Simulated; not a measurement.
# MgO: one atom moved over a plane

This session takes MgO and sets out to map the energy of atom 3 (O) over a plane.

Method: DFT PBEsol, scalar-relativistic, plane waves, PAW.

### Step 1. The system as given

The structure is hexagonal, space group P6_3mc (No. 186). The conventional cell has a = 3.308 Å, b = 3.308 Å, c = 4.983 Å, α = 90.00°, β = 90.00°, γ = 120.00°. Around Mg (site symmetry 3m) lie 4 O at 1.97 to 1.99 Å. O (site symmetry 3m) has 4 Mg at 1.97 to 1.99 Å as nearest neighbours.

Structure file:

```
Mg O
1.0
     3.30779    0.00000    0.00000
    -1.65389    2.86463    0.00000
     0.00000    0.00000    4.98288
Mg O
2 2
Direct
  0.33333 0.66667 0.00216
  0.66667 0.33333 0.50216
  0.33333 0.66667 0.40244
  0.66667 0.33333 0.90244
```

It goes back to an entry of the Materials Project, which need not be the stable form.

The cell is taken as given, not relaxed at this level.

### Step 2. The scan: one atom moved over a plane

Atom 3 (O) is moved by p along (0.707, 0.707, 0.000) and q along (0.000, 0.000, 1.000) (Å), all else fixed; its images in the other cells move with it. Points alike by symmetry are run once.

### Step 3. Point p = -0.600, q = -0.600

The input, input.yaml:

```yaml
crystal:
  lattice:
    - [3.3077869865, 0.0, 0.0]
    - [-1.6538934933, 2.8646275606, 0.0]
    - [0.0, 0.0, 4.98288167]
  atoms:
    - { symbol: Mg, position: [0.3333333333, 0.6666666667, 0.00215974] }
    - { symbol: Mg, position: [0.6666666667, 0.3333333333, 0.50215974] }
    - { symbol: O, position: [0.131018902, 0.5185622239, 0.2820280087] }
    - { symbol: O, position: [0.6666666667, 0.3333333333, 0.90244026] }
basis:
  ecutwfc: 420
kpoints:
  mp_grid: { grid: [9, 9, 6] }
hamiltonian:
  xc: pbesol
scf:
  occupations: { method: gaussian, width: 0.05 }
output:
  forces: true
  stress: true
  eigenvalues: true
```

Output (excerpt; [...] marks lines left out):

```text
Warning: RAYON_NUM_THREADS=1 ignored (pool sized by the plan → 1); use --threads N
[...]
Pseudopotentials: kind: paw
Pseudopotential: Mg, paw, valence charge 10, recommended cutoff 420 eV (normal), Mg.paw
Pseudopotential: O, paw, valence charge 6, recommended cutoff 420 eV (normal), O.paw
Functional definition: PBEsol
[...]
Crystal: 4 atoms, lattice volume = 47.216 Å³
Basis set: ecut = 420 eV, 929 PW (Γ), exchange–correlation on 48×48×72 points (8 copies of the dense FFT grid, shifted against one another)
Bands: 20, of which v1, the nominal top of the filled ones, is band 16 counted from 1 (15 counted from 0)
Symmetry: 1 space group operations
Space group: P1 (ITA 1), of the structure as read, at distance tolerance 3.6e-5 Å
k-points: 244 of 486 (time reversal used)
[...]
SCF iter   1: F=—  HF=-4947.293466 eV  |F-HF|=—  |Δ(HF+E_count)|=         —  Δρ=1.34e-2  dr2=7.48e-2  ethr=1.77e-3  ⟨swp⟩=5.9  Hψ=23438  notcnv=0
[...]
SCF iter   7: F=-4947.273970 eV  HF=-4947.273970 eV  |F-HF|=3.90e-8  |Δ(HF+E_count)|=   3.09e-8  Δρ=1.15e-5  dr2=5.12e-8  ethr=3.13e-10  ⟨swp⟩=5.9  Hψ=21573  notcnv=0
[...]
SCF converged after 7 iterations
Free energy (F): -4947.273970 eV
[...]
E sigma→0 (E₀):  -4947.273970 eV
Fermi energy:    6.544396 eV
[...]
--- Forces (eV/Å), atoms counted from 1 ---
  atom   1  Mg     3.30813042     3.28040423   -10.90056317
  atom   2  Mg    -3.11623764    -1.32115759     0.89229756
  atom   3  O      0.61043975    -1.59160097    13.12937110
  atom   4  O     -0.80232123    -0.36765941    -3.12096493
[...]
--- Stress (GPa, compression-positive) ---
       15.054791       9.922294     -23.252137
        9.922306       4.622115     -19.007931
      -23.252132     -19.007902      66.884257
  P = ⅓ Tr σ = 28.8537 GPa (288.537 kbar)
--- Band table (eV; the first three rows and the last of 244) ---
  k-point 0: bands = ["-67.2186", "-65.4770", "-34.2374", "-34.1667", "-34.0988", "-32.6398", "-32.3922", "-32.3635", "-11.3113", "-9.9439", "1.6782", "4.0800", "4.3698", "4.4366", "4.9858", "5.5672", "7.5110", "12.8870", "14.4033", "18.2818"]
[...]
```

It took 6 s on 1 thread of an x86-64 CPU, shared host; peak memory 0.53 GiB.

### Step 4. p = -0.600, q = 0.000

Changes to input.yaml since step 3:

```diff
@@ -8,3 +8,3 @@
     - { symbol: Mg, position: [0.6666666667, 0.3333333333, 0.50215974] }
-    - { symbol: O, position: [0.131018902, 0.5185622239, 0.2820280087] }
+    - { symbol: O, position: [0.131018902, 0.5185622239, 0.40244026] }
     - { symbol: O, position: [0.6666666667, 0.3333333333, 0.90244026] }
```

Output (excerpt; [...] marks lines left out):

```text
Warning: RAYON_NUM_THREADS=1 ignored (pool sized by the plan → 1); use --threads N
[...]
Pseudopotentials: kind: paw
Pseudopotential: Mg, paw, valence charge 10, recommended cutoff 420 eV (normal), Mg.paw
Pseudopotential: O, paw, valence charge 6, recommended cutoff 420 eV (normal), O.paw
Functional definition: PBEsol
[...]
Crystal: 4 atoms, lattice volume = 47.216 Å³
Basis set: ecut = 420 eV, 929 PW (Γ), exchange–correlation on 48×48×72 points (8 copies of the dense FFT grid, shifted against one another)
Bands: 20, of which v1, the nominal top of the filled ones, is band 16 counted from 1 (15 counted from 0)
Symmetry: 1 space group operations
Space group: P1 (ITA 1), of the structure as read, at distance tolerance 3.6e-5 Å
k-points: 244 of 486 (time reversal used)
[...]
SCF converged after 7 iterations
Free energy (F): -4947.296363 eV
[...]
E sigma→0 (E₀):  -4947.296363 eV
Fermi energy:    6.556269 eV
[...]
--- Forces (eV/Å), atoms counted from 1 ---
  atom   1  Mg    -0.32530845    -0.35501578     0.47760070
  atom   2  Mg   -18.39587798    -8.04442885     6.89900055
  atom   3  O     19.15568391     8.63140318    -7.18731412
  atom   4  O     -0.43436466    -0.23192795    -0.18928479
[...]
--- Stress (GPa, compression-positive) ---
       67.701302      31.085017     -29.437437
       31.085001       7.028453     -12.131171
      -29.437482     -12.131208      11.975565
  P = ⅓ Tr σ = 28.9018 GPa (289.018 kbar)
--- Band table (eV; the first three rows and the last of 244) ---
  k-point 0: bands = ["-66.6795", "-66.2184", "-33.6703", "-33.6113", "-33.5997", "-33.4563", "-33.1199", "-33.0753", "-11.1972", "-10.2628", "1.5849", "4.1571", "4.2434", "4.5415", "4.6194", "5.0403", "8.0722", "13.1470", "14.5539", "18.4536"]
[...]
```

Wall time 6.2 s (1 thread of an x86-64 CPU, shared host); peak memory 0.54 GiB.

### Step 5. At p = -0.600, q = 0.600

Changes to input.yaml since step 4:

```diff
@@ -8,3 +8,3 @@
     - { symbol: Mg, position: [0.6666666667, 0.3333333333, 0.50215974] }
-    - { symbol: O, position: [0.131018902, 0.5185622239, 0.40244026] }
+    - { symbol: O, position: [0.131018902, 0.5185622239, 0.5228525113] }
     - { symbol: O, position: [0.6666666667, 0.3333333333, 0.90244026] }
```

Output (excerpt; [...] marks lines left out):

```text
[...]
SCF converged after 8 iterations
Free energy (F): -4943.985454 eV
[...]
E sigma→0 (E₀):  -4943.985454 eV
Fermi energy:    6.525699 eV
[...]
--- Forces (eV/Å), atoms counted from 1 ---
  atom   1  Mg    -0.33129478    -0.35624339    -1.30187120
  atom   2  Mg   -29.07167104   -12.77522564    -0.76535260
  atom   3  O     30.21582063    13.59080601    -1.10861270
  atom   4  O     -0.81279408    -0.45932877     3.17580783
[...]
--- Stress (GPa, compression-positive) ---
      117.330985      51.363671       6.887272
       51.363619      16.788522       2.914575
        6.887229       2.914544      -0.525028
  P = ⅓ Tr σ = 44.5315 GPa (445.315 kbar)
--- Band table (eV; the first three rows and the last of 244) ---
  k-point 0: bands = ["-67.0295", "-66.0030", "-34.0336", "-33.9430", "-33.9385", "-33.4708", "-32.8261", "-32.7975", "-11.1815", "-9.8259", "1.5147", "4.1476", "4.3432", "4.5402", "5.1409", "5.5405", "7.4913", "13.6458", "14.1777", "18.5779"]
[...]
```

It took 6.4 s on 1 thread of an x86-64 CPU, shared host; peak memory 0.54 GiB.

### Step 6. p = 0.000, q = -0.600

Changes to input.yaml since step 5:

```diff
@@ -8,3 +8,3 @@
     - { symbol: Mg, position: [0.6666666667, 0.3333333333, 0.50215974] }
-    - { symbol: O, position: [0.131018902, 0.5185622239, 0.5228525113] }
+    - { symbol: O, position: [0.3333333333, 0.6666666667, 0.2820280087] }
     - { symbol: O, position: [0.6666666667, 0.3333333333, 0.90244026] }
```

Output (excerpt; [...] marks lines left out):

```text
[...]
SCF converged after 8 iterations
Free energy (F): -4946.081847 eV
[...]
E sigma→0 (E₀):  -4946.081847 eV
Fermi energy:    6.368718 eV
[...]
--- Forces (eV/Å), atoms counted from 1 ---
  atom   1  Mg    -0.00000000     0.00000000   -22.98844641
  atom   2  Mg    -0.00000000     0.00000000    -1.98853035
  atom   3  O      0.00000000    -0.00000000    27.48777828
  atom   4  O     -0.00000000     0.00000000    -2.51069996
[...]
--- Stress (GPa, compression-positive) ---
       -2.966938       0.000000       0.000000
        0.000000      -2.966938      -0.000000
        0.000000      -0.000000     107.834774
  P = ⅓ Tr σ = 33.9670 GPa (339.670 kbar)
--- Band table (eV; the first three rows and the last of 62) ---
  k-point 0: bands = ["-67.6274", "-65.3048", "-34.5945", "-34.5945", "-34.5168", "-32.7445", "-32.1252", "-32.1252", "-11.1768", "-9.9961", "1.9424", "4.2555", "4.2555", "4.6809", "4.7200", "4.7200", "7.8045", "13.1753", "14.5947", "18.7118"]
[...]
```

Wall time 1.9 s (1 thread of an x86-64 CPU, shared host); peak memory 0.4 GiB.

### Step 7. p = 0.000, q = 0.600

Changes to input.yaml since step 6:

```diff
@@ -8,3 +8,3 @@
     - { symbol: Mg, position: [0.6666666667, 0.3333333333, 0.50215974] }
-    - { symbol: O, position: [0.3333333333, 0.6666666667, 0.2820280087] }
+    - { symbol: O, position: [0.3333333333, 0.6666666667, 0.5228525113] }
     - { symbol: O, position: [0.6666666667, 0.3333333333, 0.90244026] }
```

Output (excerpt; [...] marks lines left out):

```text
Warning: RAYON_NUM_THREADS=1 ignored (pool sized by the plan → 1); use --threads N
[...]
Pseudopotentials: kind: paw
Pseudopotential: Mg, paw, valence charge 10, recommended cutoff 420 eV (normal), Mg.paw
Pseudopotential: O, paw, valence charge 6, recommended cutoff 420 eV (normal), O.paw
Functional definition: PBEsol
[...]
Crystal: 4 atoms, lattice volume = 47.216 Å³
Basis set: ecut = 420 eV, 929 PW (Γ), exchange–correlation on 48×48×72 points (8 copies of the dense FFT grid, shifted against one another)
Bands: 20, of which v1, the nominal top of the filled ones, is band 16 counted from 1 (15 counted from 0)
Symmetry: 6 space group operations
Space group: P3m1 (ITA 156), of the structure as read, at distance tolerance 3.6e-5 Å
k-points: 62 of 486 (time reversal used)
[...]
SCF iter   7: F=-4950.200440 eV  HF=-4950.200440 eV  |F-HF|=1.17e-8  |Δ(HF+E_count)|=   3.24e-7  Δρ=8.30e-6  dr2=3.99e-8  ethr=3.13e-10  ⟨swp⟩=5.7  Hψ=5090  notcnv=0
[...]
SCF converged after 7 iterations
Free energy (F): -4950.200440 eV
[...]
E sigma→0 (E₀):  -4950.200440 eV
Fermi energy:    6.474208 eV
[...]
--- Forces (eV/Å), atoms counted from 1 ---
  atom   1  Mg     0.00000000     0.00000000    -1.33621675
  atom   2  Mg     0.00000000    -0.00000000     1.22198798
  atom   3  O     -0.00000000     0.00000000    -2.80995637
  atom   4  O      0.00000000    -0.00000000     2.92415151
[...]
--- Stress (GPa, compression-positive) ---
        8.096428       0.000000      -0.000000
       -0.000000       8.096428      -0.000000
       -0.000000      -0.000000      -5.521033
  P = ⅓ Tr σ = 3.5573 GPa (35.573 kbar)
--- Band table (eV; the first three rows and the last of 62) ---
  k-point 0: bands = ["-66.8766", "-66.1597", "-33.8707", "-33.7936", "-33.7936", "-33.1702", "-33.0789", "-33.0789", "-11.2416", "-10.0577", "1.6865", "4.1193", "4.1193", "4.7827", "4.7827", "5.2453", "7.6423", "14.0576", "14.9943", "19.1174"]
[...]
```

Run time: 1.7 s. Hardware: 1 thread of an x86-64 CPU, shared host; peak memory 0.39 GiB.

### Step 8. p = 0.600, q = -0.600

Changes to input.yaml since step 7:

```diff
@@ -8,3 +8,3 @@
     - { symbol: Mg, position: [0.6666666667, 0.3333333333, 0.50215974] }
-    - { symbol: O, position: [0.3333333333, 0.6666666667, 0.5228525113] }
+    - { symbol: O, position: [0.5356477646, 0.8147711095, 0.2820280087] }
     - { symbol: O, position: [0.6666666667, 0.3333333333, 0.90244026] }
```

Output (excerpt; [...] marks lines left out):

```text
[...]
SCF converged after 8 iterations
Free energy (F): -4947.831137 eV
[...]
E sigma→0 (E₀):  -4947.831137 eV
Fermi energy:    6.453431 eV
[...]
--- Forces (eV/Å), atoms counted from 1 ---
  atom   1  Mg    -3.22763617    -3.26450211   -10.79094039
  atom   2  Mg    -0.27532234     1.09218346    -0.91946971
  atom   3  O      3.54286410     1.79258736    14.64747989
  atom   4  O     -0.03991323     0.37973296    -2.93704224
[...]
--- Stress (GPa, compression-positive) ---
        3.005638       2.288437      15.159401
        2.288437       8.375442      17.948554
       15.159390      17.948547      57.826358
  P = ⅓ Tr σ = 23.0691 GPa (230.691 kbar)
--- Band table (eV; the first three rows and the last of 244) ---
  k-point 0: bands = ["-67.3576", "-65.4783", "-34.4008", "-34.2709", "-34.2347", "-32.6474", "-32.3827", "-32.3702", "-11.2472", "-9.9558", "1.7544", "3.9798", "4.4096", "4.6295", "5.0665", "5.3286", "7.5782", "12.8940", "14.5954", "18.0319"]
[...]
```

Run time: 6 s. Hardware: 1 thread of an x86-64 CPU, shared host; peak memory 0.51 GiB.

### Step 9. Point p = 0.600, q = 0.000

Changes to input.yaml since step 8:

```diff
@@ -8,3 +8,3 @@
     - { symbol: Mg, position: [0.6666666667, 0.3333333333, 0.50215974] }
-    - { symbol: O, position: [0.5356477646, 0.8147711095, 0.2820280087] }
+    - { symbol: O, position: [0.5356477646, 0.8147711095, 0.40244026] }
     - { symbol: O, position: [0.6666666667, 0.3333333333, 0.90244026] }
```

Output (excerpt; [...] marks lines left out):

```text
[...]
SCF converged after 7 iterations
Free energy (F): -4949.849572 eV
[...]
E sigma→0 (E₀):  -4949.849572 eV
Fermi energy:    6.602732 eV
[...]
--- Forces (eV/Å), atoms counted from 1 ---
  atom   1  Mg     0.36420498     0.34431046     0.41827546
  atom   2  Mg    -1.12636173     6.31528264     2.23747113
  atom   3  O      0.73233890    -6.89708866    -2.54626825
  atom   4  O      0.02980116     0.23744805    -0.10946924
[...]
--- Stress (GPa, compression-positive) ---
       -0.581293     -13.993421      -3.034499
      -13.993409      31.356875       9.274661
       -3.034496       9.274649       3.791218
  P = ⅓ Tr σ = 11.5223 GPa (115.223 kbar)
--- Band table (eV; the first three rows and the last of 244) ---
  k-point 0: bands = ["-66.6682", "-66.2359", "-33.6620", "-33.6018", "-33.5827", "-33.2480", "-33.2008", "-33.1513", "-11.2398", "-10.3656", "1.6272", "3.9459", "4.2678", "4.5786", "4.7364", "5.1596", "8.0459", "13.1449", "14.7554", "18.0847"]
[...]
```

Wall time 6.3 s (1 thread of an x86-64 CPU, shared host); peak memory 0.54 GiB.

### Step 10. p = 0.600, q = 0.600

Changes to input.yaml since step 9:

```diff
@@ -8,3 +8,3 @@
     - { symbol: Mg, position: [0.6666666667, 0.3333333333, 0.50215974] }
-    - { symbol: O, position: [0.5356477646, 0.8147711095, 0.40244026] }
+    - { symbol: O, position: [0.5356477646, 0.8147711095, 0.5228525113] }
     - { symbol: O, position: [0.6666666667, 0.3333333333, 0.90244026] }
```

Output (excerpt; [...] marks lines left out):

```text
Warning: RAYON_NUM_THREADS=1 ignored (pool sized by the plan → 1); use --threads N
[...]
Pseudopotentials: kind: paw
Pseudopotential: Mg, paw, valence charge 10, recommended cutoff 420 eV (normal), Mg.paw
Pseudopotential: O, paw, valence charge 6, recommended cutoff 420 eV (normal), O.paw
Functional definition: PBEsol
[...]
Crystal: 4 atoms, lattice volume = 47.216 Å³
Basis set: ecut = 420 eV, 929 PW (Γ), exchange–correlation on 48×48×72 points (8 copies of the dense FFT grid, shifted against one another)
Bands: 20, of which v1, the nominal top of the filled ones, is band 16 counted from 1 (15 counted from 0)
Symmetry: 1 space group operations
Space group: P1 (ITA 1), of the structure as read, at distance tolerance 3.6e-5 Å
k-points: 244 of 486 (time reversal used)
[...]
SCF converged after 7 iterations
Free energy (F): -4948.018930 eV
[...]
E sigma→0 (E₀):  -4948.018930 eV
Fermi energy:    6.480059 eV
[...]
--- Forces (eV/Å), atoms counted from 1 ---
  atom   1  Mg     0.36212563     0.35080231    -1.30108405
  atom   2  Mg    -1.70724872     9.88868417     0.63011931
  atom   3  O      1.24540617   -10.69397174    -2.37521058
  atom   4  O      0.09976610     0.45444341     3.04621329
[...]
--- Stress (GPa, compression-positive) ---
        4.835473     -23.977320       0.474470
      -23.977303      58.958579      -1.921932
        0.474478      -1.921945      -1.704447
  P = ⅓ Tr σ = 20.6965 GPa (206.965 kbar)
--- Band table (eV; the first three rows and the last of 244) ---
  k-point 0: bands = ["-66.9962", "-65.9060", "-34.0015", "-33.9108", "-33.9026", "-32.9330", "-32.8662", "-32.8459", "-11.2671", "-10.0361", "1.6514", "3.9166", "4.3993", "4.9152", "5.0488", "5.4341", "7.4513", "13.7342", "14.3285", "18.1556"]
[...]
```

Run time: 5.8 s. Hardware: 1 thread of an x86-64 CPU, shared host; peak memory 0.53 GiB.

### Step 11. At p = -0.600, q = -0.300

Changes to input.yaml since step 10:

```diff
@@ -8,3 +8,3 @@
     - { symbol: Mg, position: [0.6666666667, 0.3333333333, 0.50215974] }
-    - { symbol: O, position: [0.5356477646, 0.8147711095, 0.5228525113] }
+    - { symbol: O, position: [0.131018902, 0.5185622239, 0.3422341343] }
     - { symbol: O, position: [0.6666666667, 0.3333333333, 0.90244026] }
```

Output (excerpt; [...] marks lines left out):

```text
Warning: RAYON_NUM_THREADS=1 ignored (pool sized by the plan → 1); use --threads N
[...]
Pseudopotentials: kind: paw
Pseudopotential: Mg, paw, valence charge 10, recommended cutoff 420 eV (normal), Mg.paw
Pseudopotential: O, paw, valence charge 6, recommended cutoff 420 eV (normal), O.paw
Functional definition: PBEsol
[...]
Crystal: 4 atoms, lattice volume = 47.216 Å³
Basis set: ecut = 420 eV, 929 PW (Γ), exchange–correlation on 48×48×72 points (8 copies of the dense FFT grid, shifted against one another)
Bands: 20, of which v1, the nominal top of the filled ones, is band 16 counted from 1 (15 counted from 0)
Symmetry: 1 space group operations
Space group: P1 (ITA 1), of the structure as read, at distance tolerance 3.6e-5 Å
k-points: 244 of 486 (time reversal used)
[...]
SCF converged after 7 iterations
Free energy (F): -4948.746423 eV
[...]
E sigma→0 (E₀):  -4948.746423 eV
Fermi energy:    6.524513 eV
[...]
--- Forces (eV/Å), atoms counted from 1 ---
  atom   1  Mg     0.25467461     0.22650862    -1.33691816
  atom   2  Mg    -8.85023212    -3.84795822     4.33460253
  atom   3  O      9.10798853     3.87465258    -1.33306812
  atom   4  O     -0.51237993    -0.25316762    -1.66460289
[...]
--- Stress (GPa, compression-positive) ---
       30.192980      14.942302     -23.742275
       14.942284       2.044006     -11.398700
      -23.742280     -11.398714      28.322637
  P = ⅓ Tr σ = 20.1865 GPa (201.865 kbar)
--- Band table (eV; the first three rows and the last of 244) ---
  k-point 0: bands = ["-66.6528", "-66.1127", "-33.6842", "-33.6274", "-33.5530", "-33.1120", "-33.0488", "-33.0391", "-11.2613", "-10.2261", "1.6064", "4.1000", "4.3060", "4.4837", "4.7918", "5.1897", "7.8594", "12.9286", "14.6210", "18.3613"]
[...]
```

Wall time 6.1 s (1 thread of an x86-64 CPU, shared host); peak memory 0.54 GiB.

### Step 12. At p = -0.600, q = 0.300

Changes to input.yaml since step 11:

```diff
@@ -8,3 +8,3 @@
     - { symbol: Mg, position: [0.6666666667, 0.3333333333, 0.50215974] }
-    - { symbol: O, position: [0.131018902, 0.5185622239, 0.3422341343] }
+    - { symbol: O, position: [0.131018902, 0.5185622239, 0.4626463857] }
     - { symbol: O, position: [0.6666666667, 0.3333333333, 0.90244026] }
```

Output (excerpt; [...] marks lines left out):

```text
[...]
SCF converged after 8 iterations
Free energy (F): -4945.120935 eV
[...]
E sigma→0 (E₀):  -4945.120935 eV
Fermi energy:    6.568740 eV
[...]
--- Forces (eV/Å), atoms counted from 1 ---
  atom   1  Mg    -0.37330695    -0.39896974    -0.13165525
  atom   2  Mg   -27.36578468   -12.00568478     4.97613832
  atom   3  O     28.26836785    12.69810401    -6.24527407
  atom   4  O     -0.52921992    -0.29343581     1.40077427
[...]
--- Stress (GPa, compression-positive) ---
      106.476132      47.528690     -18.565293
       47.529020      13.820298      -7.540749
      -18.565121      -7.540590       0.154651
  P = ⅓ Tr σ = 40.1504 GPa (401.504 kbar)
--- Band table (eV; the first three rows and the last of 244) ---
  k-point 0: bands = ["-67.0118", "-65.9977", "-34.0084", "-33.9317", "-33.9268", "-33.4342", "-32.8240", "-32.8112", "-11.1531", "-10.1016", "1.5583", "4.1854", "4.2523", "4.4158", "4.9083", "5.1664", "7.9689", "13.3950", "14.2904", "18.5384"]
[...]
```

It took 6.3 s on 1 thread of an x86-64 CPU, shared host; peak memory 0.53 GiB.

[end of part 1 of 2]
